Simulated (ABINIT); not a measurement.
Here is an ABINIT 10.8.3 (patched build) calculation.

Contents of run.abi:

```
# Pseudopotentials
pp_dirpath "./"
pseudos "Zr.upf, S.upf"

# Structure
acell 6.8626217828 6.8626217828 6.8626217828
rprim
     0.0000000000     0.7071067812     0.7071067812
     0.7071067812     0.0000000000     0.7071067812
     0.7071067812     0.7071067812     0.0000000000
ntypat 2
znucl 40 16
natom 2
typat 1 2
xred
     0.0000000000     0.0000000000     0.0000000000
     0.5000000000     0.5000000000     0.5000000000
chkprim 0
chksymtnons 0
tolsym 1.0e-6

# Plane-wave basis
ecut 35.0

# k points
kptopt 1
ngkpt 7 7 7
nshiftk 1
shiftk 0.0 0.0 0.0

# Exchange and correlation
ixc 7

# Bands and occupations
nband 13
occopt 3
tsmear 0.00183747

# SCF cycle
nstep 100
tolvrs 1.0e-10

# Output
iomode 3
prtwf 0
prtden 0
prteig 0
prtebands 0
enunit 1
```

Potentials or basis: PseudoDojo NC SR LDA v0.4.1 standard.

The run is started by

```bash
$ mpirun --bind-to none -np 4 abinit run.abi > log 2>&1
```

(1) Predict the band gap on the k mesh.

(2) Predict the pressure.

Results:

(1) none (metal or under the smearing width).

(2) 0.0 GPa.

Timing: the LDA single point behind this (2 atoms in its input) took 3.6 s of wall time on 4 MPI ranks of AMD EPYC 9R45 (Zen 5). The host was shared, so the time is rough.
